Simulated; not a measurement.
# SrMg: a two-dimensional strain map

Aim: for SrMg, map the energy over biaxial and axial strain.

Computed with an electronic-structure code (DFT PBEsol, scalar-relativistic, plane waves, PAW, unless a step's input says otherwise).

**1. The structure to begin with**

It takes space group Pm-3m (No. 221, cubic). Conventional cell: a = 3.900 Å, b = 3.900 Å, c = 3.900 Å, α = 90.00°, β = 90.00°, γ = 90.00°. Sr (site symmetry m-3m) is surrounded by 8 Mg at 3.38 Å. Around Mg (site symmetry m-3m) lie 8 Sr at 3.38 Å.

Structure file:

```xyz
2
Lattice="3.9000 0.0000 0.0000 0.0000 3.9000 0.0000 0.0000 0.0000 3.9000" Properties=species:S:1:pos:R:3 pbc="T T T"
Sr    1.9500    1.9500    1.9500
Mg    0.0000    0.0000    0.0000
```

The cell is taken as given, not relaxed at this level.

**2. The reference: the undisturbed cell on the scan's mesh**

The input, input.yaml:

```yaml
crystal:
  lattice:
    - [3.9, 0.0, 0.0]
    - [0.0, 3.9, 0.0]
    - [0.0, 0.0, 3.9]
  atoms:
    - { symbol: Sr, position: [0.5, 0.5, 0.5] }
    - { symbol: Mg, position: [0.0, 0.0, 0.0] }
basis:
  ecutwfc: 420
kpoints:
  mp_grid: { grid: [12, 12, 12] }
hamiltonian:
  xc: pbesol
scf:
  occupations: { method: gaussian, width: 0.15 }
output:
  forces: true
  stress: true
  eigenvalues: true
  write_density: true
  write_potential: true
  elf: true
  volumetric_format: npy
```

Command:

```
$ dft run input.yaml --threads 1 --pin off --max-ram 2560MiB --backend cpu --events-out ev --progress --plain --runs-dir out
```

Standard output, shortened:

```text
Warning: RAYON_NUM_THREADS=1 ignored (pool sized by the plan → 1); use --threads N
[...]
Pseudopotentials: kind: paw
Pseudopotential: Sr, paw, valence charge 10, recommended cutoff 420 eV (normal), Sr.paw
Pseudopotential: Mg, paw, valence charge 10, recommended cutoff 420 eV (normal), Mg.paw
Functional definition: PBEsol
[...]
Crystal: 2 atoms, lattice volume = 59.319 Å³
Basis set: ecut = 420 eV, 1189 PW (Γ), exchange–correlation on 54×54×54 points (8 copies of the dense FFT grid, shifted against one another)
Bands: 14, of which v1, the nominal top of the filled ones, is band 10 counted from 1 (9 counted from 0)
Symmetry: 48 space group operations
Space group: Pm-3m (ITA 221), of the structure as read, at distance tolerance 3.9e-5 Å
[...]
SCF converged after 6 iterations
Free energy (F): -5404.250942 eV
[...]
E sigma→0 (E₀):  -5404.242409 eV
Entropy (-TS):   -0.017066 eV (-8.533 meV/atom)
Fermi energy:    7.075506 eV
[...]
--- Forces (eV/Å), atoms counted from 1 ---
  atom   1  Sr     0.00000000    -0.00000000     0.00000000
  atom   2  Mg     0.00000000    -0.00000000    -0.00000000
[...]
--- Stress (GPa, compression-positive) ---
        4.898387       0.000000       0.000000
        0.000000       4.898387       0.000000
        0.000000       0.000000       4.898387
  P = ⅓ Tr σ = 4.8984 GPa (48.984 kbar)
--- Band table (eV; the first three rows and the last of 84) ---
  k-point 0: bands = ["-68.3028", "-35.2468", "-35.2468", "-35.2468", "-28.3466", "-10.3182", "-10.3182", "-10.3182", "1.8276", "7.7233", "7.7233", "11.5260", "11.5260", "11.5260"]
[...]
```


Density in a lattice plane of the grid's cell (edges 3.90 and 3.90 Å, at 0.000 of the third edge), which holds Mg.

Ten even steps from ' ' (0.05 e/Å³) to '@' (31.41 e/Å³):
```
##**--..                                  ..--**
--::..                                      ..::
                                                
                                                
                                                
                                                
                                                
                                                
                                                
                                                
                                                
                                                
                                                
                                                
                                                
                                                
                                                
--::..                                      ..::
##**--..                                  ..--**
@@##==..                                  ..==##
```
Columns run along the first of these edges and rows up along the second, over one cell in 24 and 20 even steps from the bottom left corner. Atoms in the plane (fractional): Mg at (0.00, 0.00).

ELF in the same plane.

Values, 12 rows by 12 columns:
```
0.37 0.42 0.20 0.10 0.56 0.71 0.71 0.71 0.56 0.10 0.20 0.42
0.30 0.20 0.08 0.27 0.60 0.64 0.62 0.64 0.60 0.27 0.08 0.20
0.06 0.10 0.27 0.54 0.55 0.48 0.44 0.48 0.55 0.54 0.27 0.10
0.52 0.56 0.60 0.55 0.41 0.29 0.24 0.29 0.41 0.55 0.60 0.56
0.73 0.71 0.64 0.48 0.29 0.16 0.12 0.16 0.29 0.48 0.64 0.71
0.74 0.71 0.62 0.44 0.24 0.12 0.09 0.12 0.24 0.44 0.62 0.71
0.73 0.71 0.64 0.48 0.29 0.16 0.12 0.16 0.29 0.48 0.64 0.71
0.52 0.56 0.60 0.55 0.41 0.29 0.24 0.29 0.41 0.55 0.60 0.56
0.06 0.10 0.27 0.54 0.55 0.48 0.44 0.48 0.55 0.54 0.27 0.10
0.30 0.20 0.08 0.27 0.60 0.64 0.62 0.64 0.60 0.27 0.08 0.20
0.37 0.42 0.20 0.10 0.56 0.71 0.71 0.71 0.56 0.10 0.20 0.42
0.18 0.37 0.30 0.06 0.52 0.73 0.74 0.73 0.52 0.06 0.30 0.37
```
Columns run along the first of these edges and rows up along the second, over one cell in 12 and 12 even steps from the bottom left corner. Atoms in the plane (fractional): Mg at (0.00, 0.00).

Both are smooth fields of the valence electrons: close to the nuclei they are not physical.

Maxima of ELF outside the ion cores: 0.74 between the atoms, 1.8 Å from Mg.

The reference gives a free energy of -5404.2509 eV, pressure 4.90 GPa, largest force 0.000 eV/Å and gap on the mesh none (metal).

**3. Setting up a two-dimensional strain map**

The cell is strained by p along both x and y and by q along z, with fractional coordinates fixed.

**4. p = -0.030, q = -0.030**

Edit input.yaml of step 2 so:

```diff
@@ -2,5 +2,5 @@
   lattice:
-    - [3.9, 0.0, 0.0]
-    - [0.0, 3.9, 0.0]
-    - [0.0, 0.0, 3.9]
+    - [3.783, 0.0, 0.0]
+    - [0.0, 3.783, 0.0]
+    - [0.0, 0.0, 3.783]
   atoms:
@@ -20,5 +20 @@
   eigenvalues: true
-  write_density: true
-  write_potential: true
-  elf: true
-  volumetric_format: npy
```

Command:

```
$ dft run input.yaml --threads 1 --pin off --max-ram 2560MiB --backend cpu --events-out ev --progress --plain --runs-dir out
```

Standard output, shortened:

```text
Warning: RAYON_NUM_THREADS=1 ignored (pool sized by the plan → 1); use --threads N
[...]
[... 4 set-up lines as earlier in the session ...]
[...]
Crystal: 2 atoms, lattice volume = 54.139 Å³
[...]
  atom   2  Mg    -0.00000000     0.00000000     0.00000000
[...]
--- Stress (GPa, compression-positive) ---
        8.885336       0.000000       0.000000
        0.000000       8.885336       0.000000
        0.000000       0.000000       8.885336
  P = ⅓ Tr σ = 8.8853 GPa (88.853 kbar)
--- Band table (eV; the first three rows and the last of 84) ---
  k-point 0: bands = ["-67.3155", "-34.2604", "-34.2604", "-34.2604", "-27.3296", "-9.2895", "-9.2895", "-9.2895", "2.4907", "8.4551", "8.4551", "12.7915", "12.7915", "12.7915"]
[...]
```

Run time: 3.8 s. Hardware: 1 thread of Arm Neoverse V1, shared host; peak memory 0.33 GiB.

**5. At p = -0.030, q = 0.000**

Edit input.yaml of step 4 so:

```diff
@@ -4,3 +4,3 @@
     - [0.0, 3.783, 0.0]
-    - [0.0, 0.0, 3.783]
+    - [0.0, 0.0, 3.9]
   atoms:
@@ -20 +20,5 @@
   eigenvalues: true
+  write_density: true
+  write_potential: true
+  elf: true
+  volumetric_format: npy
```

Command:

```
$ dft run input.yaml --threads 1 --pin off --max-ram 2560MiB --backend cpu --events-out ev --progress --plain --runs-dir out
```

Standard output, shortened:

```text
Warning: RAYON_NUM_THREADS=1 ignored (pool sized by the plan → 1); use --threads N
[...]
[... 4 set-up lines as earlier in the session ...]
[...]
Crystal: 2 atoms, lattice volume = 55.813 Å³
[...]
  atom   2  Mg    -0.00000000    -0.00000000     0.00000000
[...]
--- Stress (GPa, compression-positive) ---
        7.521121       0.000000       0.000000
        0.000000       7.521121       0.000000
        0.000000       0.000000       7.227974
  P = ⅓ Tr σ = 7.4234 GPa (74.234 kbar)
--- Band table (eV; the first three rows and the last of 196) ---
  k-point 0: bands = ["-67.6506", "-34.5968", "-34.5945", "-34.5945", "-27.6764", "-9.6621", "-9.6290", "-9.6290", "2.2606", "8.1543", "8.2517", "11.9973", "12.5430", "12.5430"]
[...]
```

It took 11 s on 1 thread of Arm Neoverse V1, shared host; peak memory 0.39 GiB.

Density in a lattice plane of the grid's cell (edges 3.78 and 3.90 Å, at 0.000 of the third edge), which holds Mg.

Ten even steps from ' ' (0.06 e/Å³) to '@' (31.39 e/Å³):
```
##**--..                                  ..--**
--::..                                      ..::
                                                
                                                
                                                
                                                
                                                
                                                
                                                
                                                
                                                
                                                
                                                
                                                
                                                
                                                
                                                
--::..                                      ..::
##**--..                                  ..--**
@@%%==::                                  ::==%%
```
Columns run along the first of these edges and rows up along the second, over one cell in 24 and 20 even steps from the bottom left corner. Atoms in the plane (fractional): Mg at (0.00, 0.00).

ELF in the same plane.

Values, 12 rows by 12 columns:
```
0.37 0.41 0.21 0.11 0.52 0.72 0.73 0.72 0.52 0.11 0.21 0.41
0.29 0.20 0.08 0.26 0.58 0.64 0.63 0.64 0.58 0.26 0.08 0.20
0.06 0.10 0.27 0.51 0.54 0.47 0.44 0.47 0.54 0.51 0.27 0.10
0.54 0.57 0.60 0.53 0.39 0.27 0.22 0.27 0.39 0.53 0.60 0.57
0.74 0.72 0.64 0.47 0.27 0.14 0.11 0.14 0.27 0.47 0.64 0.72
0.75 0.72 0.62 0.43 0.22 0.11 0.08 0.11 0.22 0.43 0.62 0.72
0.74 0.72 0.64 0.47 0.27 0.14 0.11 0.14 0.27 0.47 0.64 0.72
0.54 0.57 0.60 0.53 0.39 0.27 0.22 0.27 0.39 0.53 0.60 0.57
0.06 0.10 0.27 0.51 0.54 0.47 0.44 0.47 0.54 0.51 0.27 0.10
0.29 0.20 0.08 0.26 0.58 0.64 0.63 0.64 0.58 0.26 0.08 0.20
0.37 0.41 0.21 0.11 0.52 0.72 0.73 0.72 0.52 0.11 0.21 0.41
0.19 0.36 0.32 0.08 0.47 0.74 0.76 0.74 0.47 0.08 0.32 0.36
```
Columns run along the first of these edges and rows up along the second, over one cell in 12 and 12 even steps from the bottom left corner. Atoms in the plane (fractional): Mg at (0.00, 0.00).

Both are smooth fields of the valence electrons: close to the nuclei they are not physical.

Maxima of ELF outside the ion cores: 0.76 between the atoms, 1.8 Å from Mg.

**6. Point p = -0.030, q = 0.030**

Edit input.yaml of step 5 so:

```diff
@@ -4,3 +4,3 @@
     - [0.0, 3.783, 0.0]
-    - [0.0, 0.0, 3.9]
+    - [0.0, 0.0, 4.017]
   atoms:
@@ -20,5 +20 @@
   eigenvalues: true
-  write_density: true
-  write_potential: true
-  elf: true
-  volumetric_format: npy
```

Command:

```
$ dft run input.yaml --threads 1 --pin off --max-ram 2560MiB --backend cpu --events-out ev --progress --plain --runs-dir out
```

Standard output, shortened:

```text
[...]
SCF converged after 6 iterations
Free energy (F): -5404.183789 eV
[...]
E sigma→0 (E₀):  -5404.176353 eV
Entropy (-TS):   -0.014871 eV (-7.436 meV/atom)
Fermi energy:    7.362584 eV
[...]
--- Forces (eV/Å), atoms counted from 1 ---
  atom   1  Sr     0.00000000     0.00000000     0.00000000
  atom   2  Mg     0.00000000    -0.00000000     0.00000000
[...]
--- Stress (GPa, compression-positive) ---
        6.336076       0.000000       0.000000
        0.000000       6.336076       0.000000
        0.000000       0.000000       5.725277
  P = ⅓ Tr σ = 6.1325 GPa (61.325 kbar)
--- Band table (eV; the first three rows and the last of 196) ---
  k-point 0: bands = ["-67.9676", "-34.9146", "-34.9104", "-34.9104", "-28.0123", "-10.0157", "-9.9572", "-9.9572", "2.0462", "7.8613", "8.0547", "11.2653", "12.3119", "12.3119"]
[...]
```

Run time: 8.2 s. Hardware: 1 thread of Arm Neoverse V1, shared host; peak memory 0.39 GiB.

**7. Point p = 0.000, q = -0.030**

Edit input.yaml of step 6 so:

```diff
@@ -2,5 +2,5 @@
   lattice:
-    - [3.783, 0.0, 0.0]
-    - [0.0, 3.783, 0.0]
-    - [0.0, 0.0, 4.017]
+    - [3.9, 0.0, 0.0]
+    - [0.0, 3.9, 0.0]
+    - [0.0, 0.0, 3.783]
   atoms:
```

Command:

```
$ dft run input.yaml --threads 1 --pin off --max-ram 2560MiB --backend cpu --events-out ev --progress --plain --runs-dir out
```

Standard output, shortened:

```text
[...]
SCF converged after 6 iterations
Free energy (F): -5404.188807 eV
[...]
E sigma→0 (E₀):  -5404.181043 eV
Entropy (-TS):   -0.015527 eV (-7.764 meV/atom)
Fermi energy:    7.351649 eV
[...]
--- Forces (eV/Å), atoms counted from 1 ---
  atom   1  Sr    -0.00000000    -0.00000000     0.00000000
  atom   2  Mg     0.00000000     0.00000000     0.00000000
[...]
--- Stress (GPa, compression-positive) ---
        5.982741      -0.000000      -0.000000
       -0.000000       5.982741      -0.000000
       -0.000000      -0.000000       6.337879
  P = ⅓ Tr σ = 6.1011 GPa (61.011 kbar)
--- Band table (eV; the first three rows and the last of 196) ---
  k-point 0: bands = ["-67.9797", "-34.9246", "-34.9246", "-34.9226", "-28.0155", "-9.9933", "-9.9933", "-9.9625", "2.0397", "7.9158", "8.0018", "11.7558", "11.7558", "12.3063"]
[...]
```

Run time: 8.3 s. Hardware: 1 thread of Arm Neoverse V1, shared host; peak memory 0.39 GiB.

**8. At p = 0.000, q = 0.030**

Edit input.yaml of step 7 so:

```diff
@@ -4,3 +4,3 @@
     - [0.0, 3.9, 0.0]
-    - [0.0, 0.0, 3.783]
+    - [0.0, 0.0, 4.017]
   atoms:
```

Command:

```
$ dft run input.yaml --threads 1 --pin off --max-ram 2560MiB --backend cpu --events-out ev --progress --plain --runs-dir out
```

Standard output, shortened:

```text
[...]
SCF converged after 6 iterations
Free energy (F): -5404.298372 eV
[...]
E sigma→0 (E₀):  -5404.289517 eV
Entropy (-TS):   -0.017712 eV (-8.856 meV/atom)
Fermi energy:    6.812735 eV
[...]
--- Forces (eV/Å), atoms counted from 1 ---
  atom   1  Sr    -0.00000000     0.00000000     0.00000000
  atom   2  Mg     0.00000000    -0.00000000     0.00000000
[...]
--- Stress (GPa, compression-positive) ---
        3.930704       0.000000       0.000000
        0.000000       3.930704       0.000000
        0.000000       0.000000       3.666480
  P = ⅓ Tr σ = 3.8426 GPa (38.426 kbar)
--- Band table (eV; the first three rows and the last of 196) ---
  k-point 0: bands = ["-68.6078", "-35.5525", "-35.5511", "-35.5511", "-28.6682", "-10.6565", "-10.6330", "-10.6330", "1.6301", "7.4505", "7.5369", "10.8079", "11.3120", "11.3120"]
[...]
```

It took 8.8 s on 1 thread of Arm Neoverse V1, shared host; peak memory 0.4 GiB.

**9. Point p = 0.030, q = -0.030**

Edit input.yaml of step 8 so:

```diff
@@ -2,5 +2,5 @@
   lattice:
-    - [3.9, 0.0, 0.0]
-    - [0.0, 3.9, 0.0]
-    - [0.0, 0.0, 4.017]
+    - [4.017, 0.0, 0.0]
+    - [0.0, 4.017, 0.0]
+    - [0.0, 0.0, 3.783]
   atoms:
```

Command:

```
$ dft run input.yaml --threads 1 --pin off --max-ram 2560MiB --backend cpu --events-out ev --progress --plain --runs-dir out
```

Standard output, shortened:

```text
Warning: RAYON_NUM_THREADS=1 ignored (pool sized by the plan → 1); use --threads N
[...]
[... 4 set-up lines as earlier in the session ...]
[...]
Crystal: 2 atoms, lattice volume = 61.044 Å³
[...]
  atom   2  Mg     0.00000000    -0.00000000     0.00000000
[...]
--- Stress (GPa, compression-positive) ---
        3.595696       0.000000       0.000000
        0.000000       3.595696       0.000000
        0.000000       0.000000       4.466727
  P = ⅓ Tr σ = 3.8860 GPa (38.860 kbar)
--- Band table (eV; the first three rows and the last of 196) ---
  k-point 0: bands = ["-68.5977", "-35.5424", "-35.5424", "-35.5394", "-28.6656", "-10.6522", "-10.6522", "-10.6011", "1.6359", "7.4174", "7.5638", "10.8126", "10.8126", "11.6121"]
[...]
```

Wall time 9.3 s (1 thread of Arm Neoverse V1, shared host); peak memory 0.4 GiB.

**10. Point p = 0.030, q = 0.000**

Edit input.yaml of step 9 so:

```diff
@@ -4,3 +4,3 @@
     - [0.0, 4.017, 0.0]
-    - [0.0, 0.0, 3.783]
+    - [0.0, 0.0, 3.9]
   atoms:
```

Command:

```
$ dft run input.yaml --threads 1 --pin off --max-ram 2560MiB --backend cpu --events-out ev --progress --plain --runs-dir out
```

Standard output, shortened:

```text
Warning: RAYON_NUM_THREADS=1 ignored (pool sized by the plan → 1); use --threads N
[...]
[... 4 set-up lines as earlier in the session ...]
[...]
Crystal: 2 atoms, lattice volume = 62.932 Å³
[...]
  atom   2  Mg     0.00000000    -0.00000000     0.00000000
[...]
--- Stress (GPa, compression-positive) ---
        2.789355       0.000000       0.000000
        0.000000       2.789355       0.000000
        0.000000       0.000000       3.078182
  P = ⅓ Tr σ = 2.8856 GPa (28.856 kbar)
--- Band table (eV; the first three rows and the last of 196) ---
  k-point 0: bands = ["-68.9079", "-35.8517", "-35.8517", "-35.8507", "-28.9826", "-10.9638", "-10.9638", "-10.9421", "1.4400", "7.2347", "7.3087", "10.6000", "10.6000", "11.1076"]
[...]
```

Run time: 9.6 s. Hardware: 1 thread of Arm Neoverse V1, shared host; peak memory 0.4 GiB.

(Continued in part 2 of 3.)
